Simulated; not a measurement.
**Xe³⁺ in [Kr] 4d10 5s2 5p3: an all-electron calculation**

What are the levels of the xenon ion Xe3+, how large are its shells, and how does its energy divide?

The numbers are computed with a radial shooting solver on a logarithmic mesh, Libxc functionals (Dirac Kohn-Sham, PBEsol, spin-unpolarised, spherical densities, point nucleus; open shells fill j = l - 1/2 first), except any that are marked as measured or tabulated.

**1. What is computed**

| Quantity | Value |
| --- | --- |
| element | xenon (Z = 54) |
| charge | +3 |
| electrons | 51 |
| configuration | [Kr] 4d10 5s2 5p3 |

**2. The calculation**

Input:

```text
Z 54
configuration [Kr] 4d10 5s2 5p3
relativity Dirac
functional pbe_sol,pbe_sol
spin unpolarised
j_filling energy
nucleus point
c 137.035999084
```

The run is started by

```bash
> python run_ks.py task.json out
```

This one command runs every case of the session in turn.

Q: Predict the outcome of this run.

The runs gave:

```
                        quantity                   value
                    total energy     -7444.85121 hartree
exchange-correlation share of it                  2.46 %
                            −T/E                  1.0624
          highest occupied level       5p3/2, -36.285 eV
    most extended occupied level  5p3/2, <r> = 2.03 bohr
 radius at density 0.001 e/bohr³               3.62 bohr
    maxima of the radial density                       4
         ionisation energy, NIST          42.2 (exp.) eV
```

**Reading.** The radial density shows 4 maxima for 5 occupied principal shells; where shells overlap, one shows as a shoulder or not at all. −T/E is 1.062: with relativity the kinetic term as defined here no longer equals −E. The top level binds by 36.285 eV, 86 % of the NIST ionisation energy of 42.2 eV; the potential of a semilocal functional falls off too fast, so its top eigenvalue is too shallow. Spin polarisation and multiplet splitting are left out.

**Sources of the measured values.**

From NIST: ionisation energy of Xe³⁺ 42.2 ± 0.2 eV.

Cost: the run behind this took 0.18 s of wall time on one thread of Arm Neoverse N1. The host was shared with other jobs, which can slow a run.
